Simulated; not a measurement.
# ZnGa2Te4: one candidate structure, part 2 of 3

Aim: relax ZnGa2Te4 from this start, structure listed in a database for this formula (I-4, No. 82), and see where it ends.

DFT PBE, scalar-relativistic, plane waves, PAW.

## 3. The relaxation

Input file input.yaml:

```yaml
crystal:
  lattice:
    - [-3.0068657857, 3.0068657857, 5.9616955184]
    - [3.0068657857, -3.0068657857, 5.9616955184]
    - [3.0068657857, 3.0068657857, -5.9616955184]
  atoms:
    - { symbol: Zn, position: [0.0, 0.0, 0.0] }
    - { symbol: Ga, position: [0.5, 0.5, 0.0] }
    - { symbol: Ga, position: [0.25, 0.75, 0.5] }
    - { symbol: Te, position: [0.39751617, 0.8943658, 0.0269762] }
    - { symbol: Te, position: [0.1056342, 0.1326104, 0.50315037] }
    - { symbol: Te, position: [0.62946003, 0.60248383, 0.49684963] }
    - { symbol: Te, position: [0.8673896, 0.37053997, 0.9730238] }
basis:
  ecutwfc: 420
kpoints:
  mp_grid: { grid: [6, 6, 6] }
hamiltonian:
  xc: pbe
scf:
  occupations: { method: gaussian, width: 0.02 }
output:
  forces: true
  stress: true
  eigenvalues: true
  write_density: true
  write_potential: true
  elf: true
  volumetric_format: npy
relax:
  adjacent_minimum: "off"
  f_tol: 0.01
  max_steps: 80
  cell: { stress_tol: 0.05 }
```

Launch:

```bash
dft run input.yaml --threads 1 --pin off --max-ram 2560MiB --backend cpu --events-out ev --progress --plain --runs-dir out
```

Output:

```text
Warning: RAYON_NUM_THREADS=1 ignored (pool sized by the plan → 1); use --threads N
[... 10 set-up lines as earlier in the session ...]
Crystal: 7 atoms, lattice volume = 215.605 Å³
Basis set: ecut = 420 eV, 4187 PW (Γ), exchange–correlation on 100×100×100 points (8 copies of the dense FFT grid, shifted against one another)
Bands: 62, of which v1, the nominal top of the filled ones, is band 51 counted from 1 (50 counted from 0)
[... 2 set-up lines as earlier in the session ...]
k-points: 36 of 216 (time reversal used)
[... 10 set-up lines as earlier in the session ...]
SCF iter   1: F=—  HF=-38807.552914 eV  |F-HF|=—  |Δ(HF+E_count)|=         —  Δρ=8.47e-4  dr2=1.68e-3  ethr=1.77e-3  ⟨swp⟩=6.4  Hψ=8733  notcnv=0  defer=11
preconditioner: auto → Resta (q_TF=auto, 2.408 Å⁻¹)  ε∞=3.6  [insulator: Δε(μ)=1.132 eV  Ē_g=12.391 eV  σ=0.020 eV  W_gap=1.00  n_scr=60 (ndim 8)  ℏωp=19.9 eV  f_vac=0.072  D(μ)=0.00/eV (n_scr^D=0)  ε∞_Penn≈3.6]
SCF iter   2: F=—  HF=-38807.549834 eV  |F-HF|=—  |Δ(HF+E_count)|=   3.08e-3  Δρ=5.77e-4  dr2=6.22e-4  ethr=1.64e-6  ⟨swp⟩=2.5  Hψ=4733  notcnv=0  defer=163
SCF iter   3: F=—  HF=-38807.549963 eV  |F-HF|=—  |Δ(HF+E_count)|=   1.29e-4  Δρ=2.65e-4  dr2=1.41e-4  ethr=6.10e-7  ⟨swp⟩=2.0  Hψ=3182  notcnv=0  defer=163
SCF iter   4: F=—  HF=-38807.550106 eV  |F-HF|=—  |Δ(HF+E_count)|=   1.43e-4  Δρ=9.19e-5  dr2=2.33e-5  ethr=1.39e-7  ⟨swp⟩=3.0  Hψ=3902  notcnv=0  defer=163
SCF iter   5: F=—  HF=-38807.550102 eV  |F-HF|=—  |Δ(HF+E_count)|=   4.35e-6  Δρ=5.29e-5  dr2=7.94e-6  ethr=2.28e-8  ⟨swp⟩=2.0  Hψ=3175  notcnv=0  defer=163
SCF iter   6: F=—  HF=-38807.550106 eV  |F-HF|=—  |Δ(HF+E_count)|=   4.77e-6  Δρ=3.87e-5  dr2=1.96e-6  ethr=7.78e-9  ⟨swp⟩=3.0  Hψ=3542  notcnv=0  defer=163
SCF iter   7: F=—  HF=-38807.550106 eV  |F-HF|=—  |Δ(HF+E_count)|=   2.43e-7  Δρ=9.81e-6  dr2=2.38e-7  ethr=1.92e-9  ⟨swp⟩=2.0  Hψ=3172  notcnv=0  defer=163
SCF iter   8: F=-38807.550106 eV  HF=-38807.550106 eV  |F-HF|=1.37e-8  |Δ(HF+E_count)|=   3.18e-7  Δρ=2.07e-6  dr2=9.88e-9  ethr=9.80e-11  ⟨swp⟩=15.3  Hψ=16373  notcnv=0
SCF 1 converged in 8 iterations: F = -38807.550106 eV  dr2 = 9.88e-9
relax step   1: F+E_penalty+E_count = -38807.55010642 eV  Δ(F+E_penalty+E_count) = +0.000e0 eV  max|allowed force component| = 1.593e-1 eV/Å  Δτ_max = 0.0000 Å  P = +1.422 GPa  Ω = 215.605 Å³  (8 SCF iters, dr2 threshold 1.00e-7 eV, accepted)
Crystal: 7 atoms, lattice volume = 222.768 Å³
Basis set: ecut = 420 eV, 4349 PW (Γ), exchange–correlation on 100×100×100 points (8 copies of the dense FFT grid, shifted against one another)
Initial density: handed on by an earlier stage of this run
Initial wavefunctions: those handed on with the density
iter 1 solved again at ethr=8.98e-6 eV; its pass at ethr=3.10e-3 eV (dr2=9.16e-3 eV) is discarded
SCF iter   1: F=—  HF=-38807.565931 eV  |F-HF|=—  |Δ(HF+E_count)|=         —  Δρ=2.24e-3  dr2=9.39e-3  ethr=8.98e-6  ⟨swp⟩=3.1  Hψ=10361  notcnv=0
preconditioner: auto → Resta (q_TF=auto, 2.395 Å⁻¹)  ε∞=3.6  [insulator: Δε(μ)=0.965 eV  Ē_g=12.192 eV  σ=0.020 eV  W_gap=1.00  n_scr=60 (ndim 8)  ℏωp=19.6 eV  f_vac=0.081  D(μ)=0.00/eV (n_scr^D=0)  ε∞_Penn≈3.6]
SCF iter   2: F=—  HF=-38807.564865 eV  |F-HF|=—  |Δ(HF+E_count)|=   1.07e-3  Δρ=1.19e-3  dr2=2.65e-3  ethr=8.98e-6  ⟨swp⟩=2.0  Hψ=3163  notcnv=0
SCF iter   3: F=—  HF=-38807.565117 eV  |F-HF|=—  |Δ(HF+E_count)|=   2.53e-4  Δρ=6.56e-4  dr2=6.30e-4  ethr=2.60e-6  ⟨swp⟩=2.0  Hψ=2922  notcnv=0
SCF iter   4: F=—  HF=-38807.564864 eV  |F-HF|=—  |Δ(HF+E_count)|=   2.54e-4  Δρ=1.64e-4  dr2=6.72e-5  ethr=6.17e-7  ⟨swp⟩=2.0  Hψ=2844  notcnv=0
SCF iter   5: F=—  HF=-38807.564883 eV  |F-HF|=—  |Δ(HF+E_count)|=   1.97e-5  Δρ=5.69e-5  dr2=8.89e-6  ethr=6.59e-8  ⟨swp⟩=2.0  Hψ=2923  notcnv=0
SCF iter   6: F=-38807.564897 eV  HF=-38807.564896 eV  |F-HF|=6.28e-7  |Δ(HF+E_count)|=   1.27e-5  Δρ=1.21e-5  dr2=4.45e-7  ethr=6.86e-10  ⟨swp⟩=10.0  Hψ=18153  notcnv=0
SCF 2 converged in 6 iterations: F = -38807.564897 eV  dr2 = 4.45e-7
relax step   2: F+E_penalty+E_count = -38807.56489659 eV  Δ(F+E_penalty+E_count) = -1.479e-2 eV  max|allowed force component| = 1.421e-1 eV/Å  Δτ_max = 0.0551 Å  P = -0.691 GPa  Ω = 222.768 Å³  energy of the carried Pulay correction = -1.508e-3 eV  (6 SCF iters, dr2 threshold 7.00e-7 eV, accepted)
Crystal: 7 atoms, lattice volume = 222.811 Å³
Basis set: ecut = 420 eV, 4333 PW (Γ), exchange–correlation on 100×100×100 points (8 copies of the dense FFT grid, shifted against one another)
iter 1 solved again at ethr=5.78e-6 eV; its pass at ethr=3.10e-3 eV (dr2=5.90e-3 eV) is discarded
SCF iter   1: F=—  HF=-38807.581757 eV  |F-HF|=—  |Δ(HF+E_count)|=         —  Δρ=1.68e-3  dr2=5.91e-3  ethr=5.78e-6  ⟨swp⟩=2.1  Hψ=9196  notcnv=0
preconditioner: auto → Resta (q_TF=auto, 2.395 Å⁻¹)  ε∞=3.6  [insulator: Δε(μ)=1.033 eV  Ē_g=12.253 eV  σ=0.020 eV  W_gap=1.00  n_scr=60 (ndim 8)  ℏωp=19.6 eV  f_vac=0.079  D(μ)=0.00/eV (n_scr^D=0)  ε∞_Penn≈3.6]
SCF iter   2: F=—  HF=-38807.580587 eV  |F-HF|=—  |Δ(HF+E_count)|=   1.17e-3  Δρ=8.76e-4  dr2=1.22e-3  ethr=5.78e-6  ⟨swp⟩=3.0  Hψ=4282  notcnv=0
SCF iter   3: F=—  HF=-38807.580499 eV  |F-HF|=—  |Δ(HF+E_count)|=   8.73e-5  Δρ=3.21e-4  dr2=1.55e-4  ethr=1.19e-6  ⟨swp⟩=2.0  Hψ=2859  notcnv=0
SCF iter   4: F=—  HF=-38807.580463 eV  |F-HF|=—  |Δ(HF+E_count)|=   3.67e-5  Δρ=1.55e-4  dr2=3.90e-5  ethr=1.52e-7  ⟨swp⟩=2.1  Hψ=3351  notcnv=0
SCF iter   5: F=—  HF=-38807.580452 eV  |F-HF|=—  |Δ(HF+E_count)|=   1.01e-5  Δρ=4.17e-5  dr2=3.75e-6  ethr=3.82e-8  ⟨swp⟩=2.0  Hψ=2712  notcnv=0
SCF iter   6: F=—  HF=-38807.580454 eV  |F-HF|=—  |Δ(HF+E_count)|=   1.68e-6  Δρ=1.71e-5  dr2=5.48e-7  ethr=6.86e-10  ⟨swp⟩=12.1  Hψ=20122  notcnv=0
SCF iter   7: F=-38807.580454 eV  HF=-38807.580454 eV  |F-HF|=5.45e-8  |Δ(HF+E_count)|=   9.75e-8  Δρ=4.52e-6  dr2=6.43e-8  ethr=5.37e-10  ⟨swp⟩=9.8  Hψ=16801  notcnv=0
SCF 3 converged in 7 iterations: F = -38807.580454 eV  dr2 = 6.43e-8
  Residual-converged pass: ⟨swp⟩=1.0  Hψ=2376  notcnv=0  max |occ|·‖R‖ = 6.8e-9 eV (tolerance 1.0e-8 eV)  dr2=6.43e-8  dr2_onsite=6.33e-9  max |Δocc| = 1.0e-293
relax step   3: F+E_penalty+E_count = -38807.58045412 eV  Δ(F+E_penalty+E_count) = -1.556e-2 eV  max|allowed force component| = 2.670e-2 eV/Å  Δτ_max = 0.0458 Å  P = -0.144 GPa  Ω = 222.811 Å³  energy of the carried Pulay correction = -1.517e-3 eV  (7 SCF iters, dr2 threshold 7.00e-7 eV, accepted)
Crystal: 7 atoms, lattice volume = 221.108 Å³
iter 1 solved again at ethr=5.78e-7 eV; its pass at ethr=3.10e-3 eV (dr2=5.90e-4 eV) is discarded
SCF iter   1: F=—  HF=-38807.582122 eV  |F-HF|=—  |Δ(HF+E_count)|=         —  Δρ=4.80e-4  dr2=6.53e-4  ethr=5.78e-7  ⟨swp⟩=2.9  Hψ=9502  notcnv=0
preconditioner: auto → Resta (q_TF=auto, 2.398 Å⁻¹)  ε∞=3.6  [insulator: Δε(μ)=1.031 eV  Ē_g=12.275 eV  σ=0.020 eV  W_gap=1.00  n_scr=60 (ndim 8)  ℏωp=19.7 eV  f_vac=0.075  D(μ)=0.00/eV (n_scr^D=0)  ε∞_Penn≈3.6]
SCF iter   2: F=—  HF=-38807.581974 eV  |F-HF|=—  |Δ(HF+E_count)|=   1.49e-4  Δρ=2.34e-4  dr2=1.06e-4  ethr=5.78e-7  ⟨swp⟩=3.0  Hψ=4068  notcnv=0
SCF iter   3: F=—  HF=-38807.581964 eV  |F-HF|=—  |Δ(HF+E_count)|=   9.45e-6  Δρ=8.98e-5  dr2=1.53e-5  ethr=1.04e-7  ⟨swp⟩=2.0  Hψ=3348  notcnv=0
SCF iter   4: F=—  HF=-38807.581951 eV  |F-HF|=—  |Δ(HF+E_count)|=   1.38e-5  Δρ=4.83e-5  dr2=4.05e-6  ethr=1.50e-8  ⟨swp⟩=2.0  Hψ=3348  notcnv=0
SCF iter   5: F=—  HF=-38807.581950 eV  |F-HF|=—  |Δ(HF+E_count)|=   1.12e-7  Δρ=1.39e-5  dr2=4.50e-7  ethr=3.97e-9  ⟨swp⟩=2.0  Hψ=3102  notcnv=0
SCF iter   6: F=—  HF=-38807.581951 eV  |F-HF|=—  |Δ(HF+E_count)|=   2.78e-7  Δρ=7.01e-6  dr2=1.09e-7  ethr=4.42e-10  ⟨swp⟩=2.0  Hψ=3348  notcnv=0
SCF iter   7: F=-38807.581951 eV  HF=-38807.581951 eV  |F-HF|=1.86e-8  |Δ(HF+E_count)|=   1.17e-7  Δρ=1.96e-6  dr2=1.12e-8  ethr=5.22e-11  ⟨swp⟩=8.3  Hψ=13497  notcnv=0
SCF 4 converged in 7 iterations: F = -38807.581951 eV  dr2 = 1.12e-8
relax step   4: F+E_penalty+E_count = -38807.58195082 eV  Δ(F+E_penalty+E_count) = -1.497e-3 eV  max|allowed force component| = 4.830e-3 eV/Å  Δτ_max = 0.0115 Å  P = +0.032 GPa  Ω = 221.108 Å³  energy of the carried Pulay correction = -1.163e-3 eV  (7 SCF iters, dr2 threshold 5.32e-8 eV, accepted)
Initial wavefunctions: pseudopotential atomic-orbital guess (no wavefunctions were taken with the density)
iter 1 solved again at ethr=2.94e-7 eV; its pass at ethr=3.10e-3 eV (dr2=3.00e-4 eV) is discarded
SCF iter   1: F=—  HF=-38807.574690 eV  |F-HF|=—  |Δ(HF+E_count)|=         —  Δρ=3.40e-4  dr2=7.22e-6  ethr=2.94e-7  ⟨swp⟩=3.3  Hψ=14928  notcnv=0
preconditioner: auto → Resta (q_TF=auto, 2.398 Å⁻¹)  ε∞=3.6  [insulator: Δε(μ)=1.037 eV  Ē_g=12.272 eV  σ=0.020 eV  W_gap=1.00  n_scr=60 (ndim 8)  ℏωp=19.7 eV  f_vac=0.076  D(μ)=0.00/eV (n_scr^D=0)  ε∞_Penn≈3.6]
SCF iter   2: F=—  HF=-38807.580980 eV  |F-HF|=—  |Δ(HF+E_count)|=   6.29e-3  Δρ=1.73e-4  dr2=1.99e-6  ethr=7.08e-9  ⟨swp⟩=2.2  Hψ=3006  notcnv=0
SCF iter   3: F=—  HF=-38807.583017 eV  |F-HF|=—  |Δ(HF+E_count)|=   2.04e-3  Δρ=3.18e-5  dr2=2.48e-7  ethr=1.95e-9  ⟨swp⟩=2.0  Hψ=2988  notcnv=0
SCF iter   4: F=—  HF=-38807.583075 eV  |F-HF|=—  |Δ(HF+E_count)|=   5.78e-5  Δρ=8.98e-6  dr2=4.41e-8  ethr=2.43e-10  ⟨swp⟩=2.0  Hψ=3348  notcnv=0
SCF iter   5: F=—  HF=-38807.583079 eV  |F-HF|=—  |Δ(HF+E_count)|=   3.66e-6  Δρ=2.38e-6  dr2=8.53e-9  ethr=4.33e-11  ⟨swp⟩=2.0  Hψ=2821  notcnv=0
SCF iter   6: F=—  HF=-38807.583079 eV  |F-HF|=—  |Δ(HF+E_count)|=   2.00e-7  Δρ=1.02e-6  dr2=2.69e-9  ethr=8.36e-12  ⟨swp⟩=2.0  Hψ=3304  notcnv=0
SCF iter   7: F=—  HF=-38807.583079 eV  |F-HF|=—  |Δ(HF+E_count)|=   3.31e-8  Δρ=4.39e-7  dr2=6.56e-10  ethr=2.64e-12  ⟨swp⟩=2.0  Hψ=2981  notcnv=0
SCF iter   8: F=-38807.583079 eV  HF=-38807.583079 eV  |F-HF|=6.55e-11  |Δ(HF+E_count)|=   5.02e-9  Δρ=1.17e-7  dr2=2.82e-11  ethr=1.00e-12  ⟨swp⟩=5.0  Hψ=10778  notcnv=0
SCF 5 converged in 8 iterations: F = -38807.583079 eV  dr2 = 2.82e-11
relax step   5: F+E_penalty+E_count = -38807.58307897 eV  Δ(F+E_penalty+E_count) = -1.128e-3 eV  max|allowed force component| = 4.856e-3 eV/Å  Δτ_max = 0.0000 Å  P = +0.030 GPa  Ω = 221.108 Å³  stress off target by 3.59e-2 GPa  SCF on the basis re-selected at this cell (its energy is not comparable with the rows above)  (8 SCF iters)
basis re-selected at this cell: Δ(F+E_penalty+E_count) = -1.128e-3 eV, ΔP = -0.001 GPa vs the last step (what re-selecting the basis moved, of the pressure what is left beyond the Pulay correction that the steps carried, after the strain that the cell walked since its last selection, with what the two solves' SCF thresholds leave and, on support functions, any second-order correction that the steps lacked; it is no measure of the basis error at this ecutwfc). This SCF's stress stands 3.59e-2 GPa from its target on what of the cell is left free (relax.cell.stress_tol is 5.00e-2 GPa) and its largest allowed force component is 4.86e-3 eV/Å (relax.f_tol is 1.00e-2 eV/Å): within both
SCF converged after 8 iterations
Free energy (F): -38807.583079 eV
Harris-Foulkes:  -38807.583079 eV  (|F-HF|=6.55e-11)
Internal energy: -38807.583079 eV  (E = F + TS)
E sigma→0 (E₀):  -38807.583079 eV
Fermi energy:    7.085426 eV
--- Per-component energies (eV) ---
  E_band       = -1292.089075
  E_kinetic    = 1080.469380
  E_local      = -12024.995203  (includes V_loc(G=0)·N_el)
  E_nonlocal   = 222.882966
  E_hartree    = 6375.918893
  E_xc         = -769.555670
  E_vxc        = -580.366980  (∫ρ·V_xc dr)
  E_paw        = -24456.344579  (= ΣΔE_a)
  E_vpaw       = -2741.915738  (= ΣTr[D̂ρ^β])
  E_aug_tail   = -0.001304  (compensation charges beyond the density's cutoff)
  E_ewald      = -9235.957562
  E_smearing   = -0.000000  (= −TS)
  E_closure    = -0.000000  (closes the sum)
  Σ components = -38807.583079   (vs F -38807.583079, Δ=0.00e0)
--- Forces (eV/Å), atoms counted from 1 ---
  atom   1  Zn    -0.00000000     0.00000000     0.00000000
  atom   2  Ga    -0.00000000     0.00000000     0.00000000
  atom   3  Ga    -0.00000000     0.00000000     0.00000000
  atom   4  Te     0.00367480     0.00331975    -0.00485613
  atom   5  Te     0.00331975    -0.00367480     0.00485613
  atom   6  Te    -0.00331975     0.00367480     0.00485613
  atom   7  Te    -0.00367480    -0.00331975    -0.00485613
  max |Σ_I F_I| component: 1.65e-17 eV/Å
--- Stress (GPa, compression-positive) ---
        0.035875      -0.000000      -0.000000
        0.000000       0.035875       0.000000
       -0.000000       0.000000       0.019604
  P = ⅓ Tr σ = 0.0305 GPa (0.305 kbar)
--- Band table (eV; the first three rows and the last of 36) ---
  k-point 0: bands = ["-29.7416", "-29.7411", "-29.7405", "-29.7405", "-29.7403", "-29.7398", "-29.7392", "-29.7392", "-29.6642", "-29.6636", "-29.6632", "-29.6632", "-29.6366", "-29.6361", "-29.6353", "-29.6353", "-29.6189", "-29.6182", "-29.6180", "-29.6180", "-8.2633", "-8.2563", "-8.2563", "-8.2214", "-8.2132", "-8.2132", "-8.1941", "-8.1894", "-8.1809", "-8.1760", "-5.2832", "-3.7347", "-3.7347", "-3.7228", "-0.1968", "-0.0552", "-0.0539", "-0.0539", "-0.0360", "0.1817", "1.1366", "2.9085", "3.2218", "3.6702", "3.6702", "3.9767", "4.6357", "4.6357", "6.4913", "6.5673", "6.5673", "7.6033", "8.2032", "8.8311", "10.3821", "10.3915", "10.3915", "10.5213", "11.3764", "11.3764", "12.3768", "12.7713"]
  k-point 1: bands = ["-29.7414", "-29.7410", "-29.7406", "-29.7404", "-29.7402", "-29.7398", "-29.7395", "-29.7394", "-29.6641", "-29.6635", "-29.6633", "-29.6632", "-29.6366", "-29.6361", "-29.6354", "-29.6354", "-29.6188", "-29.6182", "-29.6181", "-29.6180", "-8.2660", "-8.2548", "-8.2534", "-8.2230", "-8.2161", "-8.2130", "-8.1938", "-8.1890", "-8.1806", "-8.1761", "-5.1412", "-3.8646", "-3.8422", "-3.7223", "-0.1491", "-0.0892", "-0.0601", "-0.0501", "-0.0313", "0.2441", "1.1788", "2.7082", "3.3047", "3.5241", "3.9346", "4.1854", "4.7460", "4.8808", "5.3850", "6.1131", "6.5088", "8.3630", "8.4961", "9.6021", "9.9010", "10.3822", "10.6945", "10.9250", "10.9903", "11.4885", "12.2221", "12.8181"]
  k-point 2: bands = ["-29.7410", "-29.7408", "-29.7406", "-29.7404", "-29.7401", "-29.7399", "-29.7398", "-29.7396", "-29.6639", "-29.6636", "-29.6633", "-29.6633", "-29.6365", "-29.6359", "-29.6355", "-29.6355", "-29.6187", "-29.6183", "-29.6182", "-29.6181", "-8.2696", "-8.2515", "-8.2475", "-8.2264", "-8.2230", "-8.2126", "-8.1931", "-8.1881", "-8.1801", "-8.1763", "-4.7644", "-4.1048", "-4.0252", "-3.8133", "-0.1399", "-0.0833", "-0.0612", "-0.0580", "-0.0271", "0.3904", "0.9962", "2.2574", "3.2217", "3.7489", "4.3189", "4.6756", "4.8685", "5.1421", "5.3021", "5.7756", "6.3177", "8.3840", "8.4534", "9.2648", "10.6163", "10.6436", "10.8362", "11.0634", "11.1911", "11.9340", "12.2342", "12.3790"]
  k-point 35: bands = ["-29.7416", "-29.7416", "-29.7403", "-29.7403", "-29.7402", "-29.7394", "-29.7394", "-29.7394", "-29.6641", "-29.6637", "-29.6632", "-29.6632", "-29.6371", "-29.6358", "-29.6353", "-29.6353", "-29.6193", "-29.6180", "-29.6180", "-29.6178", "-8.2588", "-8.2588", "-8.2547", "-8.2321", "-8.2100", "-8.2100", "-8.1965", "-8.1859", "-8.1827", "-8.1756", "-4.6708", "-4.6125", "-3.7514", "-3.7514", "-0.1802", "-0.0974", "-0.0705", "-0.0705", "-0.0466", "0.6434", "0.9999", "3.0292", "4.0457", "4.0906", "4.0906", "4.6397", "4.7832", "5.1191", "5.1191", "5.6495", "5.6495", "7.7378", "7.8046", "8.7854", "8.7854", "8.9471", "9.4955", "10.4466", "11.5598", "12.5970", "12.5970", "13.3151"]
--- Relaxed structure (4 steps of the walk, 4 accepted, 1 SCFs on fresh bases) ---
  F+E_penalty+E_count = -38807.58307897 eV   max|allowed force component| = 4.856e-3 eV/Å   (the final SCF, on the basis selected at the relaxed cell)
  cell:  # Å, volume = 221.1077 Å³
    - [-3.032583072512385, 3.032583072512385, 6.010608525105742]
    - [3.032583072512385, -3.032583072512385, 6.010608525105742]
    - [3.032583072512385, 3.032583072512385, -6.010608525105742]
  atoms:
    - { symbol: Zn, position: [4.1568315366058315e-20, -4.084894469384415e-20, -8.241726005989927e-20] }
    - { symbol: Ga, position: [0.5000000000000001, 0.5000000000000001, -8.241726005990075e-20] }
    - { symbol: Ga, position: [0.2500000000000001, 0.75, 0.5] }
    - { symbol: Te, position: [0.4001752374363974, 0.8975547667634807, 0.03097671400010296] }
    - { symbol: Te, position: [0.1024452332365193, 0.13342194723662232, 0.5026204706729165] }
    - { symbol: Te, position: [0.6308014765637059, 0.5998247625636031, 0.4973795293270834] }
    - { symbol: Te, position: [0.8665780527633775, 0.3691985234362941, 0.969023285999897] }
```

Wall time 5.7 min (1 thread of Arm Neoverse V1, shared host); peak memory 0.68 GiB.

The steps of the relaxation:

```csv
step,E - E(step 1) (eV/cell),largest force component (eV/Å),pressure (GPa),volume (Å³)
1,0.0000,0.1593,1.42,215.60
2,-0.0148,0.1421,-0.69,222.77
3,-0.0303,0.0267,-0.14,222.81
4,-0.0318,0.0048,0.03,221.11
5,-0.0330,0.0049,0.03,221.11
```

Step 1 is the start. Step 5 repeats the geometry before it on a plane-wave basis chosen anew for that cell, so its energy need not be comparable with the rows above.

Lengths and angles in the start's conventional setting:

|  | before | after | change |
| --- | --- | --- | --- |
| a (Å) | 6.014 | 6.065 | +0.9 % |
| b (Å) | 6.014 | 6.065 | +0.9 % |
| c (Å) | 11.923 | 12.021 | +0.8 % |
| volume (Å³/atom) | 30.80 | 31.59 | +2.6 % |
| shortest distance (Å) | 2.640 | 2.672 | +1.2 % |
| space group (0.01 Å) | I-4 | I-4 | same |

Forces and stress were held to the start's 4 operations: a distortion of lower symmetry was not tested.

The maps below are laid out on this run's own conventional cell (a, b, c = 6.065, 6.065, 12.021 Å).

Density in a lattice plane of the grid's cell (edges 6.07 and 12.02 Å, at 0.000 of the third edge), which holds Zn and Ga.

Values in e/Å³, 12 rows by 6 columns:
```
 0.30  0.17  0.10  0.04  0.10  0.17
 0.04  0.10  0.12  0.05  0.12  0.10
 0.02  0.04  0.05  0.02  0.05  0.04
 0.05  0.11  0.13  0.05  0.13  0.11
 0.31  0.19  0.10  0.04  0.10  0.19
45.88  0.30  0.04  0.01  0.04  0.30
 0.31  0.16  0.07  0.04  0.07  0.16
 0.04  0.08  0.16  0.30  0.16  0.08
 0.02  0.04  0.30 45.88  0.30  0.04
 0.04  0.08  0.16  0.30  0.16  0.08
 0.30  0.15  0.07  0.04  0.07  0.15
45.88  0.29  0.04  0.01  0.04  0.29
```
Columns run along the first of these edges and rows up along the second, over one cell in 6 and 12 even steps from the bottom left corner. Atoms in the plane (fractional): Zn at (0.00, 0.00), Ga at (0.00, 0.50), Ga at (0.50, 0.25).

ELF in the same plane.

Values, 12 rows by 6 columns:
```
0.18 0.40 0.48 0.05 0.48 0.40
0.06 0.48 0.65 0.07 0.65 0.47
0.01 0.06 0.07 0.02 0.07 0.06
0.06 0.54 0.70 0.07 0.70 0.54
0.25 0.49 0.47 0.05 0.47 0.49
0.37 0.25 0.06 0.01 0.06 0.25
0.25 0.48 0.31 0.07 0.31 0.48
0.06 0.30 0.48 0.26 0.48 0.30
0.01 0.06 0.25 0.32 0.25 0.06
0.06 0.28 0.45 0.25 0.45 0.28
0.19 0.37 0.33 0.07 0.33 0.37
0.00 0.18 0.06 0.01 0.06 0.18
```
Columns run along the first of these edges and rows up along the second, over one cell in 6 and 12 even steps from the bottom left corner. Atoms in the plane (fractional): Zn at (0.00, 0.00), Ga at (0.00, 0.50), Ga at (0.50, 0.25).

Both are smooth fields of the valence electrons: close to the nuclei they are not physical.

Outside the cores ELF peaks at 0.80 beside Te, off the lines to its neighbours, 1.4 Å from Te; 0.73 on the Te–Ga line, 1.3 Å from Te.

[end of part 2 of 3]
